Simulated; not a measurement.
# Al2Ru: tests of the settings

The task, for Al2Ru: sweep the mixing step.

Program: an electronic-structure code. Level of theory: DFT r2SCAN, scalar-relativistic, plane waves, PAW. These are calculated values, not measurements.

1 further run of the same task is left out (it didn't finish). Runs told in other sessions of the task aren't counted.

### Step 1. Starting point

The structure is orthorhombic, space group Fddd (No. 70). The conventional cell has a = 4.705 Å, b = 7.980 Å, c = 8.783 Å, α = 90.00°, β = 90.00°, γ = 90.00°. Al (site symmetry 2) is surrounded by 5 Ru at 2.57 to 2.72 Å and 5 Al at 2.60 to 2.73 Å. Ru (site symmetry 222) is surrounded by 10 Al at 2.57 to 2.72 Å.

Structure file:

```cif
data_structure
_symmetry_space_group_name_H-M 'Fddd:1'
_symmetry_Int_Tables_number 70
_cell_length_a 4.7049
_cell_length_b 7.9797
_cell_length_c 8.7831
_cell_angle_alpha 90.000
_cell_angle_beta 90.000
_cell_angle_gamma 90.000
_cell_volume 329.75
loop_
_atom_site_label
_atom_site_type_symbol
_atom_site_symmetry_multiplicity
_atom_site_Wyckoff_symbol
_atom_site_fract_x
_atom_site_fract_y
_atom_site_fract_z
_atom_site_occupancy
Al1 Al 16 f 0.75000 0.57906 0.25000 1
Ru1 Ru 8 b 0.75000 0.25000 0.25000 1
```

The structure comes from the Materials Project (structure only); it is used as listed.

### Step 2. The base input

input.yaml reads:

```yaml
crystal:
  lattice:
    - [0.0, 3.9898374997, 4.3915250777]
    - [2.3524746913, 0.0, 4.3915250777]
    - [2.3524746913, 3.9898374997, 0.0]
  atoms:
    - { symbol: Al, position: [0.07906103, 0.42093897, 0.07906103] }
    - { symbol: Al, position: [0.42093897, 0.07906103, 0.42093897] }
    - { symbol: Al, position: [0.17093897, 0.82906103, 0.17093897] }
    - { symbol: Al, position: [0.82906103, 0.17093897, 0.82906103] }
    - { symbol: Ru, position: [0.75, 0.75, 0.75] }
    - { symbol: Ru, position: [0.5, 0.5, 0.5] }
basis:
  ecutwfc: 500
kpoints:
  mp_grid: { grid: [10, 10, 10] }
hamiltonian:
  xc: r2scan
scf:
  occupations: { method: gaussian, width: 0.01 }
output:
  forces: true
  stress: true
  eigenvalues: true
  populations: true
```


### Step 3. Mixing step set to 0.05

Changes to input.yaml since step 2:

```diff
@@ -20,2 +20,6 @@
   occupations: { method: gaussian, width: 0.01 }
+  mixing: { beta: 0.05 }
+  max_iter: 120
+  lower_state_search: "off"
+  initial_density: { chi_scale: 0, normalization: atom }
 output:
@@ -24,2 +28 @@
   eigenvalues: true
-  populations: true
```

Started as:

```console
$ dft run input.yaml --threads 1 --pin off --max-ram 2560MiB --backend cpu --events-out ev --progress --plain --runs-dir out
```

What it wrote, shortened:

```text
Warning: RAYON_NUM_THREADS=1 ignored (pool sized by the plan → 1); use --threads N
[...]
Pseudopotentials: kind: paw
Pseudopotential: Al, paw, valence charge 3, recommended cutoff 500 eV (meta_gga), Al.paw
Pseudopotential: Ru, paw, valence charge 16, recommended cutoff 500 eV (meta_gga), Ru.paw
Functional definition: r2SCAN
[...]
Crystal: 6 atoms, lattice volume = 82.438 Å³
Basis set: ecut = 500 eV, 2075 PW (Γ), exchange–correlation on 180×160×144 points (64 copies of the dense FFT grid, shifted against one another)
Bands: 28, of which v1, the nominal top of the filled ones, is band 22 counted from 1 (21 counted from 0)
Symmetry: 8 space group operations
Space group: Fddd (ITA 70), of the structure as read, at distance tolerance 4.4e-5 Å
k-points: 171 of 1000
[...]
SCF iter   1: F=-13943.929046 eV  HF=-13948.673675 eV  |F-HF|=4.74e0  |Δ(HF+E_count)|=         —  Δρ=8.52e-2  dr2=6.71e0  dr2_τ=2.98e-1  ethr=3.10e-3  ⟨swp⟩=7.2  Hψ=23462  notcnv=0
[...]
SCF iter   9: F=-13947.668263 eV  HF=-13947.668263 eV  |F-HF|=4.62e-10  |Δ(HF+E_count)|=   1.04e-8  Δρ=1.52e-6  dr2=1.02e-9  dr2_τ=1.33e-10  ethr=7.61e-11  ⟨swp⟩=2.0  Hψ=15830  notcnv=0
[...]
SCF converged after 9 iterations
Free energy (F): -13947.668263 eV
[...]
E sigma→0 (E₀):  -13947.668263 eV
Fermi energy:    14.199713 eV
[...]
--- Forces (eV/Å), atoms counted from 1 ---
  atom   1  Al     0.00000000    -0.00177023     0.00000000
  atom   2  Al     0.00000000     0.00177023     0.00000000
  atom   3  Al     0.00000000     0.00177023     0.00000000
  atom   4  Al     0.00000000    -0.00177023     0.00000000
  atom   5  Ru     0.00000000     0.00000000     0.00000000
  atom   6  Ru    -0.00000000     0.00000000     0.00000000
[...]
--- Stress (GPa, compression-positive) ---
        0.103078       0.000000       0.000000
        0.000000      -0.002350       0.000000
        0.000000       0.000000       0.024183
  P = ⅓ Tr σ = 0.0416 GPa (0.416 kbar)
--- Band table (eV; the first three rows and the last of 171) ---
  k-point 0: bands = ["-60.6249", "-60.6107", "-29.9904", "-29.9070", "-29.8968", "-29.8431", "-29.8337", "-29.8311", "2.4681", "7.5913", "9.1743", "9.1852", "9.7298", "10.3639", "10.5059", "10.6062", "10.6788", "10.9859", "12.0061", "12.7631", "12.8863", "14.1130", "15.9623", "16.4815", [...]
[...]
```

It took 79 s on 1 thread of Oxide Virtual Turin-like (Zen 5), shared host; peak memory 0.91 GiB.

Read-out: -2324.6114 eV/atom at zero smearing, pressure 0.04 GPa and a gap of 0.17 eV on the mesh.

### Step 4. Mixing step set to 0.1

Changes to input.yaml since step 3:

```diff
@@ -20,3 +20,3 @@
   occupations: { method: gaussian, width: 0.01 }
-  mixing: { beta: 0.05 }
+  mixing: { beta: 0.1 }
   max_iter: 120
```

Started as:

```console
$ dft run input.yaml --threads 1 --pin off --max-ram 2560MiB --backend cpu --events-out ev --progress --plain --runs-dir out
```

What it wrote, shortened:

```text
Warning: RAYON_NUM_THREADS=1 ignored (pool sized by the plan → 1); use --threads N
[...]
Pseudopotentials: kind: paw
Pseudopotential: Al, paw, valence charge 3, recommended cutoff 500 eV (meta_gga), Al.paw
Pseudopotential: Ru, paw, valence charge 16, recommended cutoff 500 eV (meta_gga), Ru.paw
Functional definition: r2SCAN
[...]
Crystal: 6 atoms, lattice volume = 82.438 Å³
Basis set: ecut = 500 eV, 2075 PW (Γ), exchange–correlation on 180×160×144 points (64 copies of the dense FFT grid, shifted against one another)
Bands: 28, of which v1, the nominal top of the filled ones, is band 22 counted from 1 (21 counted from 0)
Symmetry: 8 space group operations
Space group: Fddd (ITA 70), of the structure as read, at distance tolerance 4.4e-5 Å
k-points: 171 of 1000
[...]
SCF iter   1: F=-13943.929046 eV  HF=-13948.673675 eV  |F-HF|=4.74e0  |Δ(HF+E_count)|=         —  Δρ=8.52e-2  dr2=6.71e0  dr2_τ=2.98e-1  ethr=3.10e-3  ⟨swp⟩=7.2  Hψ=23462  notcnv=0
[...]
SCF iter   8: F=-13947.668263 eV  HF=-13947.668263 eV  |F-HF|=6.89e-9  |Δ(HF+E_count)|=   5.29e-7  Δρ=6.91e-6  dr2=2.69e-8  dr2_τ=5.23e-9  ethr=2.27e-10  ⟨swp⟩=8.3  Hψ=22264  notcnv=0
[...]
SCF converged after 8 iterations
Free energy (F): -13947.668263 eV
[...]
E sigma→0 (E₀):  -13947.668263 eV
Fermi energy:    14.199683 eV
[...]
--- Forces (eV/Å), atoms counted from 1 ---
  atom   1  Al     0.00000000    -0.00178869     0.00000000
  atom   2  Al     0.00000000     0.00178869     0.00000000
  atom   3  Al     0.00000000     0.00178869     0.00000000
  atom   4  Al     0.00000000    -0.00178869     0.00000000
  atom   5  Ru     0.00000000     0.00000000     0.00000000
  atom   6  Ru     0.00000000     0.00000000     0.00000000
[...]
--- Stress (GPa, compression-positive) ---
        0.103449       0.000000       0.000000
        0.000000      -0.002109       0.000000
        0.000000       0.000000       0.024445
  P = ⅓ Tr σ = 0.0419 GPa (0.419 kbar)
--- Band table (eV; the first three rows and the last of 171) ---
[... band rows left out ...]
[...]
```

Wall time 69 s (1 thread of Oxide Virtual Turin-like (Zen 5), shared host); peak memory 0.92 GiB.

This run gives -2324.6114 eV/atom at zero smearing, pressure 0.04 GPa and a gap of 0.17 eV on the mesh.

### Step 5. Mixing step: 0.2

Changes to input.yaml since step 4:

```diff
@@ -20,3 +20,3 @@
   occupations: { method: gaussian, width: 0.01 }
-  mixing: { beta: 0.1 }
+  mixing: { beta: 0.2 }
   max_iter: 120
```

Started as:

```console
$ dft run input.yaml --threads 1 --pin off --max-ram 2560MiB --backend cpu --events-out ev --progress --plain --runs-dir out
```

What it wrote, shortened:

```text
Warning: RAYON_NUM_THREADS=1 ignored (pool sized by the plan → 1); use --threads N
[...]
Pseudopotentials: kind: paw
Pseudopotential: Al, paw, valence charge 3, recommended cutoff 500 eV (meta_gga), Al.paw
Pseudopotential: Ru, paw, valence charge 16, recommended cutoff 500 eV (meta_gga), Ru.paw
Functional definition: r2SCAN
[...]
Crystal: 6 atoms, lattice volume = 82.438 Å³
Basis set: ecut = 500 eV, 2075 PW (Γ), exchange–correlation on 180×160×144 points (64 copies of the dense FFT grid, shifted against one another)
Bands: 28, of which v1, the nominal top of the filled ones, is band 22 counted from 1 (21 counted from 0)
Symmetry: 8 space group operations
Space group: Fddd (ITA 70), of the structure as read, at distance tolerance 4.4e-5 Å
k-points: 171 of 1000
[...]
SCF iter   1: F=-13943.929046 eV  HF=-13948.673675 eV  |F-HF|=4.74e0  |Δ(HF+E_count)|=         —  Δρ=8.52e-2  dr2=6.71e0  dr2_τ=2.98e-1  ethr=3.10e-3  ⟨swp⟩=7.2  Hψ=23462  notcnv=0
[...]
SCF iter   8: F=-13947.668263 eV  HF=-13947.668263 eV  |F-HF|=9.86e-10  |Δ(HF+E_count)|=   1.37e-7  Δρ=2.75e-6  dr2=2.82e-9  dr2_τ=8.51e-10  ethr=2.27e-10  ⟨swp⟩=7.3  Hψ=20166  notcnv=0
[...]
SCF converged after 8 iterations
Free energy (F): -13947.668263 eV
[...]
E sigma→0 (E₀):  -13947.668263 eV
Fermi energy:    14.199711 eV
[...]
--- Forces (eV/Å), atoms counted from 1 ---
  atom   1  Al     0.00000000    -0.00177437     0.00000000
  atom   2  Al     0.00000000     0.00177437     0.00000000
  atom   3  Al     0.00000000     0.00177437     0.00000000
  atom   4  Al     0.00000000    -0.00177437     0.00000000
  atom   5  Ru     0.00000000     0.00000000     0.00000000
  atom   6  Ru     0.00000000     0.00000000     0.00000000
[...]
--- Stress (GPa, compression-positive) ---
        0.103157       0.000000       0.000000
        0.000000      -0.002302       0.000000
        0.000000       0.000000       0.024244
  P = ⅓ Tr σ = 0.0417 GPa (0.417 kbar)
--- Band table (eV; the first three rows and the last of 171) ---
[... band rows left out ...]
[...]
```

It took 68 s on 1 thread of Oxide Virtual Turin-like (Zen 5), shared host; peak memory 0.91 GiB.

Result: -2324.6114 eV/atom at zero smearing, pressure 0.04 GPa and a gap of 0.17 eV on the mesh.

### Step 6. Mixing step: 0.6

Changes to input.yaml since step 5:

```diff
@@ -20,3 +20,3 @@
   occupations: { method: gaussian, width: 0.01 }
-  mixing: { beta: 0.2 }
+  mixing: { beta: 0.6 }
   max_iter: 120
```

Started as:

```console
$ dft run input.yaml --threads 1 --pin off --max-ram 2560MiB --backend cpu --events-out ev --progress --plain --runs-dir out
```

What it wrote, shortened:

```text
Warning: RAYON_NUM_THREADS=1 ignored (pool sized by the plan → 1); use --threads N
[...]
Pseudopotentials: kind: paw
Pseudopotential: Al, paw, valence charge 3, recommended cutoff 500 eV (meta_gga), Al.paw
Pseudopotential: Ru, paw, valence charge 16, recommended cutoff 500 eV (meta_gga), Ru.paw
Functional definition: r2SCAN
[...]
Crystal: 6 atoms, lattice volume = 82.438 Å³
Basis set: ecut = 500 eV, 2075 PW (Γ), exchange–correlation on 180×160×144 points (64 copies of the dense FFT grid, shifted against one another)
Bands: 28, of which v1, the nominal top of the filled ones, is band 22 counted from 1 (21 counted from 0)
Symmetry: 8 space group operations
Space group: Fddd (ITA 70), of the structure as read, at distance tolerance 4.4e-5 Å
k-points: 171 of 1000
[...]
SCF iter   1: F=-13943.929046 eV  HF=-13948.673675 eV  |F-HF|=4.74e0  |Δ(HF+E_count)|=         —  Δρ=8.52e-2  dr2=6.71e0  dr2_τ=2.98e-1  ethr=3.10e-3  ⟨swp⟩=7.2  Hψ=23462  notcnv=0
[...]
SCF iter   8: F=-13947.668263 eV  HF=-13947.668263 eV  |F-HF|=9.70e-10  |Δ(HF+E_count)|=   1.73e-8  Δρ=2.77e-6  dr2=3.97e-9  dr2_τ=7.83e-10  ethr=2.27e-10  ⟨swp⟩=4.2  Hψ=16961  notcnv=0
[...]
SCF converged after 8 iterations
Free energy (F): -13947.668263 eV
[...]
E sigma→0 (E₀):  -13947.668263 eV
Fermi energy:    14.199701 eV
[...]
--- Forces (eV/Å), atoms counted from 1 ---
  atom   1  Al     0.00000000    -0.00177733     0.00000000
  atom   2  Al     0.00000000     0.00177733     0.00000000
  atom   3  Al     0.00000000     0.00177733     0.00000000
  atom   4  Al     0.00000000    -0.00177733     0.00000000
  atom   5  Ru     0.00000000     0.00000000     0.00000000
  atom   6  Ru     0.00000000     0.00000000     0.00000000
[...]
--- Stress (GPa, compression-positive) ---
        0.103211       0.000000       0.000000
        0.000000      -0.002284       0.000000
        0.000000       0.000000       0.024267
  P = ⅓ Tr σ = 0.0417 GPa (0.417 kbar)
--- Band table (eV; the first three rows and the last of 171) ---
[... band rows left out ...]
[...]
```

Run time: 68 s. Hardware: 1 thread of Oxide Virtual Turin-like (Zen 5), shared host; peak memory 0.92 GiB.

Result: -2324.6114 eV/atom at zero smearing, pressure 0.04 GPa and a gap of 0.17 eV on the mesh.

### Step 7. Mixing step set to 1

Changes to input.yaml since step 6:

```diff
@@ -20,3 +20,3 @@
   occupations: { method: gaussian, width: 0.01 }
-  mixing: { beta: 0.6 }
+  mixing: { beta: 1.0 }
   max_iter: 120
```

Started as:

```console
$ dft run input.yaml --threads 1 --pin off --max-ram 2560MiB --backend cpu --events-out ev --progress --plain --runs-dir out
```

What it wrote, shortened:

```text
Warning: RAYON_NUM_THREADS=1 ignored (pool sized by the plan → 1); use --threads N
[...]
Pseudopotentials: kind: paw
Pseudopotential: Al, paw, valence charge 3, recommended cutoff 500 eV (meta_gga), Al.paw
Pseudopotential: Ru, paw, valence charge 16, recommended cutoff 500 eV (meta_gga), Ru.paw
Functional definition: r2SCAN
[...]
Crystal: 6 atoms, lattice volume = 82.438 Å³
Basis set: ecut = 500 eV, 2075 PW (Γ), exchange–correlation on 180×160×144 points (64 copies of the dense FFT grid, shifted against one another)
Bands: 28, of which v1, the nominal top of the filled ones, is band 22 counted from 1 (21 counted from 0)
Symmetry: 8 space group operations
Space group: Fddd (ITA 70), of the structure as read, at distance tolerance 4.4e-5 Å
k-points: 171 of 1000
[...]
SCF iter   1: F=-13943.929046 eV  HF=-13948.673675 eV  |F-HF|=4.74e0  |Δ(HF+E_count)|=         —  Δρ=8.52e-2  dr2=6.71e0  dr2_τ=2.98e-1  ethr=3.10e-3  ⟨swp⟩=7.2  Hψ=23462  notcnv=0
[...]
SCF iter   8: F=-13947.668263 eV  HF=-13947.668263 eV  |F-HF|=4.86e-9  |Δ(HF+E_count)|=   1.29e-7  Δρ=6.46e-6  dr2=3.35e-8  dr2_τ=1.49e-9  ethr=2.27e-10  ⟨swp⟩=8.1  Hψ=19249  notcnv=0
[...]
SCF converged after 8 iterations
Free energy (F): -13947.668263 eV
[...]
E sigma→0 (E₀):  -13947.668263 eV
Fermi energy:    14.199702 eV
[...]
--- Forces (eV/Å), atoms counted from 1 ---
  atom   1  Al     0.00000000    -0.00178949     0.00000000
  atom   2  Al     0.00000000     0.00178949     0.00000000
  atom   3  Al     0.00000000     0.00178949     0.00000000
  atom   4  Al     0.00000000    -0.00178949     0.00000000
  atom   5  Ru     0.00000000     0.00000000     0.00000000
  atom   6  Ru     0.00000000     0.00000000     0.00000000
[...]
--- Stress (GPa, compression-positive) ---
        0.103402       0.000000       0.000000
        0.000000      -0.002300       0.000000
        0.000000       0.000000       0.024190
  P = ⅓ Tr σ = 0.0418 GPa (0.418 kbar)
--- Band table (eV; the first three rows and the last of 171) ---
[... band rows left out ...]
[...]
```

Wall time 72 s (1 thread of Oxide Virtual Turin-like (Zen 5), shared host); peak memory 0.92 GiB.

This run gives -2324.6114 eV/atom at zero smearing, pressure 0.04 GPa and a gap of 0.17 eV on the mesh.

### Step 8. The sweep of the mixing step side by side

Each run starts from the atoms' densities, without the program's better default start.

```
mixing step  converged  SCF cycles  energy above the lowest (meV/atom)  CPU time
       0.05        yes           9                                0.00      79 s
        0.1        yes           8                                0.00      69 s
        0.2        yes           8                                0.00      68 s
        0.6        yes           8                                0.00      68 s
          1        yes           8                                0.00      72 s
```

CPU times come from a shared host, so they are rough.

Residual dr2 (eV) at cycles 1, 3, 5 and 9:

```
mixing step        1        3        5        9
       0.05  6.7e+00  6.0e-01  1.7e-02  1.0e-09
        0.1  6.7e+00  5.3e-01  3.7e-03     done
        0.2  6.7e+00  4.7e-01  1.1e-03     done
        0.6  6.7e+00  1.1e+00  2.6e-04     done
          1  6.7e+00  6.3e-01  1.5e-03     done
```

### Step 9. Results

| quantity | value |
| --- | --- |
| fewest cycles, mixing step | 8 with 0.1, 0.2, 0.6 and 1 |

Cycles by mixing step: 8 for 0.1, 0.2, 0.6 and 1, up to 9 for 0.05. A difference of one cycle can be an accident of the threshold. All converged runs end on the same energy: here the setting changes the path, not the answer. The default mixer learns its step from the history of residuals, so the typed step mostly sets the first cycles.
